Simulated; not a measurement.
# C₃H₃FOSe: a spread of methods and bases

Aim: run C₃H₃FOSe under a spread of inputs, and see what each costs and gives.

Method: the settings change from run to run; program: unnamed code, Gaussian basis.

### 1 The molecule

The structure was relaxed beforehand with PBE0-D4 in a triple-zeta def2 set.

SMILES `OC1(F)C=C[Se]1`, 9 atoms, charge 0, spin multiplicity 1.

Atoms are counted from 1 here; the program's logs count them from 0.

Bond lengths: O1–C2 1.349 Å, O1–H7 0.964 Å, C2–F3 1.362 Å, C2–C4 1.497 Å, C2–Se6 2.064 Å, C4–C5 1.328 Å, C4–H8 1.083 Å, C5–Se6 1.907 Å, C5–H9 1.081 Å. Angles: C2–O1–H7 109.6°, O1–C2–F3 110.0°, O1–C2–C4 114.0°, O1–C2–Se6 117.6°, F3–C2–C4 114.9°, F3–C2–Se6 110.4°, C4–C2–Se6 88.8°, C2–C4–C5 102.6°, C2–C4–H8 126.0°, C5–C4–H8 131.3°, C4–C5–Se6 101.1°, C4–C5–H9 131.6°, Se6–C5–H9 127.2°, C2–Se6–C5 67.4°.

### 2 r2SCANh/6-31G*

Options: unrestricted orbitals, atoms shaken by 0.15 Å, finite nuclei.

Contents of in.yaml:

```yaml
crystal:
  periodic: [false, false, false]
  atoms:
    - {symbol: O, position_ang: [1.277036, -1.015574, -0.388035]}
    - {symbol: C, position_ang: [0.549616, -0.191116, -0.571039]}
    - {symbol: F, position_ang: [0.383084, 0.202609, -1.732050]}
    - {symbol: C, position_ang: [-0.884111, -0.315770, -0.054280]}
    - {symbol: C, position_ang: [-1.049018, 0.848807, 0.820652]}
    - {symbol: Se, position_ang: [0.544899, 1.774824, 0.357126]}
    - {symbol: H, position_ang: [1.924796, -0.738730, -0.631917]}
    - {symbol: H, position_ang: [-1.467042, -1.446168, 0.087163]}
    - {symbol: H, position_ang: [-2.021109, 1.021024, 1.538369]}
basis:
  gaussian: {orbitals: "6-31G*", nuclear_model: gaussian}
magnetization: {spin_polarized: true, initial_magnetization: 0}
hamiltonian: {xc: {name: r2SCANh}}
output: {forces: true}
```

Run with:

```console
dft run in.yaml --threads 4 --pin off --events-out ev --progress --plain --max-ram 10444MiB
```

The program printed (excerpt; [...] marks lines left out):

```text
Functional definition: r2SCANh
  name "r2SCANh"
  cite "Bursch, Neugebauer, Ehlert & Grimme, J. Chem. Phys. 156, 134105 (2022) doi:10.1063/5.0086040"
  cite "Furness, Kaplan, Ning, Perdew & Sun, J. Phys. Chem. Lett. 11, 8208 (2020) doi:10.1021/acs.jpclett.0c02405"
  cite "Furness, Kaplan, Ning, Perdew & Sun, J. Phys. Chem. Lett. 11, 9248 (2020) doi:10.1021/acs.jpclett.0c03077"
  parent r2scan
[...]
1110 factors; integrals over basis functions are off by at most 8.4e-4 eV
[...]
mean field -73251.65160356 eV, -2691.9485446780 hartree, gradient 1.8e-5 eV, S^2 0.000000; 1 other end points of the search recorded, 0 dependent functions left out
[...]
reference -73251.65161108 eV, -2691.9485449544 hartree; 36, 36 occupied and 80, 80 virtual orbitals, 1110 factors
Total energy: -73251.65161108 eV, -2691.9485449544 hartree
Atom 0 at     1.277036    -1.015574    -0.388035 Å, force    -8.068060   -22.308761    11.629182 eV/Å
Atom 1 at     0.549616    -0.191116    -0.571039 Å, force   -17.950664    13.000167     3.142204 eV/Å
Atom 2 at     0.383084     0.202609    -1.732050 Å, force     0.846305     1.974571    -8.903169 eV/Å
Atom 3 at    -0.884111    -0.315770    -0.054280 Å, force    -1.957751    -0.214725     5.491790 eV/Å
Atom 4 at    -1.049018     0.848807     0.820652 Å, force    -1.944572    -4.248090    -1.858593 eV/Å
Atom 5 at     0.544899     1.774824     0.357126 Å, force     0.352126     0.674897     1.467446 eV/Å
Atom 6 at     1.924796    -0.738730    -0.631917 Å, force    24.266219     7.655946    -8.404411 eV/Å
Atom 7 at    -1.467042    -1.446168     0.087163 Å, force     1.604268     3.423713    -0.582308 eV/Å
Atom 8 at    -2.021109     1.021024     1.538369 Å, force     2.852128     0.042281    -1.982142 eV/Å
Dipole moment:     0.280966    -0.449231    -0.096865 e Å
```

Wall time 2.5 s (4 threads of AMD EPYC 9R45, shared host); peak memory 0.53 GiB.

Largest force 26.797 eV/Å, dipole 2.59 D, ⟨S²⟩ 0.000.

### 3 B3LYP5/def2-SVPD

Set apart from the defaults: atoms shaken by 0.15 Å, the search for lower states set to off.

Contents of in.yaml:

```yaml
crystal:
  periodic: [false, false, false]
  atoms:
    - {symbol: O, position_ang: [1.408948, -0.983127, -0.433867]}
    - {symbol: C, position_ang: [0.455429, -0.509148, -0.293540]}
    - {symbol: F, position_ang: [0.467102, 0.148193, -1.944658]}
    - {symbol: C, position_ang: [-0.894512, -0.233907, 0.258813]}
    - {symbol: C, position_ang: [-0.994874, 0.757853, 0.784753]}
    - {symbol: Se, position_ang: [0.595491, 1.663459, 0.589481]}
    - {symbol: H, position_ang: [2.273878, -0.650240, -0.606409]}
    - {symbol: H, position_ang: [-1.363233, -1.455841, 0.127894]}
    - {symbol: H, position_ang: [-1.794395, 0.783384, 1.584548]}
basis:
  gaussian: {orbitals: def2-SVPD}
hamiltonian: {xc: {name: B3LYP5}}
scf: {lower_state_search: off}
output: {forces: true}
```

Same command.

The program printed (excerpt; [...] marks lines left out):

```text
Functional definition: B3LYP5
  name "B3LYP5"
  cite "Stephens, Devlin, Chabalowski & Frisch, J. Phys. Chem. 98, 11623 (1994) doi:10.1021/j100096a001"
  cite "Becke, Phys. Rev. A 38, 3098 (1988) doi:10.1103/PhysRevA.38.3098"
  cite "Lee, Yang & Parr, Phys. Rev. B 37, 785 (1988) doi:10.1103/PhysRevB.37.785"
  cite "Vosko, Wilk & Nusair, Can. J. Phys. 58, 1200 (1980) doi:10.1139/p80-159"
[...]
1676 factors; integrals over basis functions are off by at most 8.2e-4 eV
[...]
mean field -73243.66061504 eV, -2691.6548812663 hartree, gradient 4.1e-6 eV, S^2 0.000000; 0 other end points of the search recorded, 0 dependent functions left out
[...]
reference -73243.66089082 eV, -2691.6548914010 hartree; 36, 36 occupied and 135, 135 virtual orbitals, 1676 factors
Total energy: -73243.66089082 eV, -2691.6548914010 hartree
Atom 0 at     1.408948    -0.983127    -0.433867 Å, force    16.779981   -13.565815     0.471284 eV/Å
Atom 1 at     0.455429    -0.509148    -0.293540 Å, force   -16.094924    15.887256    -1.584917 eV/Å
Atom 2 at     0.467102     0.148193    -1.944658 Å, force    -1.094909    -0.260566     0.519640 eV/Å
Atom 3 at    -0.894512    -0.233907     0.258813 Å, force     2.293296   -27.161565   -11.750149 eV/Å
Atom 4 at    -0.994874     0.757853     0.784753 Å, force    -4.253339    17.536397    12.581242 eV/Å
Atom 5 at     0.595491     1.663459     0.589481 Å, force     1.322991     1.616705     0.435905 eV/Å
Atom 6 at     2.273878    -0.650240    -0.606409 Å, force     1.035166     0.825049    -0.628036 eV/Å
Atom 7 at    -1.363233    -1.455841     0.127894 Å, force    -0.363946     3.781636     1.018250 eV/Å
Atom 8 at    -1.794395     0.783384     1.584548 Å, force     0.375685     1.340902    -1.063220 eV/Å
Dipole moment:     0.331963    -0.747590     0.541610 e Å
Checks for a lower state left out: stability, starts, cluster_reference, orbital_swaps, neighbouring_geometries, increment
```

Run time: 1.2 s. Hardware: 4 threads of AMD EPYC 9R45, shared host; peak memory 0.53 GiB.

Largest force 29.683 eV/Å, dipole 4.71 D.

### 4 r2SCAN/def2-SVP

Set apart from the defaults: unrestricted orbitals.

Contents of in.yaml:

```yaml
crystal:
  periodic: [false, false, false]
  atoms:
    - {symbol: O, position_ang: [1.442989, -1.007837, -0.227150]}
    - {symbol: C, position_ang: [0.480296, -0.104505, -0.506207]}
    - {symbol: F, position_ang: [0.405797, 0.095029, -1.851796]}
    - {symbol: C, position_ang: [-0.829619, -0.384635, 0.161811]}
    - {symbol: C, position_ang: [-1.008483, 0.694202, 0.914702]}
    - {symbol: Se, position_ang: [0.551338, 1.704310, 0.485339]}
    - {symbol: H, position_ang: [2.272004, -0.732469, -0.635146]}
    - {symbol: H, position_ang: [-1.428596, -1.278965, 0.040305]}
    - {symbol: H, position_ang: [-1.797325, 0.968568, 1.601042]}
basis:
  gaussian: {orbitals: def2-SVP}
magnetization: {spin_polarized: true, initial_magnetization: 0}
hamiltonian: {xc: {name: r2SCAN}}
```

Same command.

The program printed:

```text
Functional definition: r2SCAN
  name "r2SCAN"
  cite "Furness, Kaplan, Ning, Perdew & Sun, J. Phys. Chem. Lett. 11, 8208 (2020) doi:10.1021/acs.jpclett.0c02405"
  cite "Furness, Kaplan, Ning, Perdew & Sun, J. Phys. Chem. Lett. 11, 9248 (2020) doi:10.1021/acs.jpclett.0c03077"
  parent r2scan
  parameter k0 = 0.174
  parameter k1 = 0.065
  parameter a1 = 4.9479
  exchange = r2scan_x(k0 = k0, k1 = k1, a1 = a1)
  correlation = r2scan_c
1285 factors; their error is unknown
mean field evaluation 1: about -73243.6278 eV, gradient 4.7e1 eV
mean field evaluation 2: about -73216.4230 eV, gradient 8.5e1 eV
mean field evaluation 4: about -73253.1754 eV, gradient 1.1e1 eV
mean field evaluation 8: about -73253.7237 eV, gradient 2.8e-1 eV
mean field evaluation 16: about -73253.5752 eV, gradient 9.1e-4 eV
mean field -73253.57521531 eV, -2692.0192361062 hartree, gradient 1.7e-5 eV, S^2 0.000000; 0 other end points of the search recorded, 0 dependent functions left out
reference -73253.57522409 eV, -2692.0192364286 hartree; 36, 36 occupied and 81, 81 virtual orbitals, 1285 factors
Total energy: -73253.57522409 eV, -2692.0192364286 hartree
```

Wall time 1.4 s (4 threads of AMD EPYC 9R45, shared host); peak memory 0.53 GiB.

⟨S²⟩ 0.000.

### 5 PBE-QIDH/aug-cc-pVTZ

in.yaml: that of step 4 with these lines changed.

```diff
@@ -13,4 +13,4 @@
 basis:
-  gaussian: {orbitals: def2-SVP}
-magnetization: {spin_polarized: true, initial_magnetization: 0}
-hamiltonian: {xc: {name: r2SCAN}}
+  gaussian: {orbitals: aug-cc-pVTZ}
+hamiltonian: {xc: {name: PBE-QIDH}}
+output: {forces: true}
```

Same command.

The program printed (excerpt; [...] marks lines left out):

```text
Functional definition: PBE-QIDH
  name "PBE-QIDH"
  cite "Brémond, Sancho-García, Pérez-Jiménez & Adamo, J. Chem. Phys. 141, 031101 (2014) doi:10.1063/1.4890314"
  cite "Perdew, Burke & Ernzerhof, Phys. Rev. Lett. 77, 3865 (1996) doi:10.1103/PhysRevLett.77.3865"
[...]
2143 factors; integrals over basis functions are off by at most 1.1e-3 eV
[...]
mean field -73237.52204418 eV, -2691.4292929483 hartree, gradient 7.4e-6 eV, S^2 0.000000; 0 other end points of the search recorded, 0 dependent functions left out
14 core orbitals not correlated: weight in the atoms' cores, before any rotation towards them, 1.000 or more for the frozen orbitals, at most 0.000 for the correlated occupied ones
reference -73237.52206228 eV, -2691.4292936135 hartree; 22, 22 occupied and 322, 322 virtual orbitals, 2143 factors
second order -37.08132188 eV of doubles, -0.00000000 eV of singles
[...]
Total energy: -73249.88250291 eV, -2691.8835314283 hartree
Atom 0 at     1.442989    -1.007837    -0.227150 Å, force     0.129156     0.168996    -0.158370 eV/Å
Atom 1 at     0.480296    -0.104505    -0.506207 Å, force    -0.015451     0.221688    -0.014618 eV/Å
Atom 2 at     0.405797     0.095029    -1.851796 Å, force     0.022310    -0.060813     0.292211 eV/Å
Atom 3 at    -0.829619    -0.384635     0.161811 Å, force     0.023535    -0.094462    -0.076196 eV/Å
Atom 4 at    -1.008483     0.694202     0.914702 Å, force     0.009306     0.105468     0.052090 eV/Å
Atom 5 at     0.551338     1.704310     0.485339 Å, force    -0.128839    -0.363741    -0.122342 eV/Å
Atom 6 at     2.272004    -0.732469    -0.635146 Å, force    -0.255852    -0.067156     0.113585 eV/Å
Atom 7 at    -1.428596    -1.278965     0.040305 Å, force     0.093752     0.147514     0.024836 eV/Å
Atom 8 at    -1.797325     0.968568     1.601042 Å, force     0.122083    -0.057494    -0.111196 eV/Å
Dipole moment:    -0.019714    -0.113638     0.117065 e Å
```

Wall time 17 s (4 threads of AMD EPYC 9R45, shared host); peak memory 1.9 GiB.

Largest force 0.405 eV/Å, dipole 0.79 D.

### 6 PBE-QIDH/cc-pVTZ-DK

in.yaml: that of step 5 with these lines changed.

```diff
@@ -13,4 +13,3 @@
 basis:
-  gaussian: {orbitals: aug-cc-pVTZ}
+  gaussian: {orbitals: cc-pVTZ-DK}
 hamiltonian: {xc: {name: PBE-QIDH}}
-output: {forces: true}
```

Same command.

The program printed (excerpt; [...] marks lines left out):

```text
Functional definition: PBE-QIDH
  name "PBE-QIDH"
  cite "Brémond, Sancho-García, Pérez-Jiménez & Adamo, J. Chem. Phys. 141, 031101 (2014) doi:10.1063/1.4890314"
  cite "Perdew, Burke & Ernzerhof, Phys. Rev. Lett. 77, 3865 (1996) doi:10.1103/PhysRevLett.77.3865"
[...]
1426 factors; integrals over basis functions are off by at most 9.3e-4 eV
[...]
mean field -74010.97207779 eV, -2719.8530574203 hartree, gradient 6.8e-6 eV, S^2 0.000000; 0 other end points of the search recorded, 0 dependent functions left out
14 core orbitals not correlated: weight in the atoms' cores, before any rotation towards them, 1.000 or more for the frozen orbitals, at most 0.000 for the correlated occupied ones
reference -74010.97208753 eV, -2719.8530577781 hartree; 22, 22 occupied and 199, 199 virtual orbitals, 1426 factors
second order -36.29198942 eV of doubles, -0.00000000 eV of singles
Total energy: -74023.06941734 eV, -2720.2976264486 hartree
Relativity: scalar
```

Run time: 2.5 s. Hardware: 4 threads of AMD EPYC 9R45, shared host; peak memory 0.68 GiB.

(Part 1 of 2 ends here.)
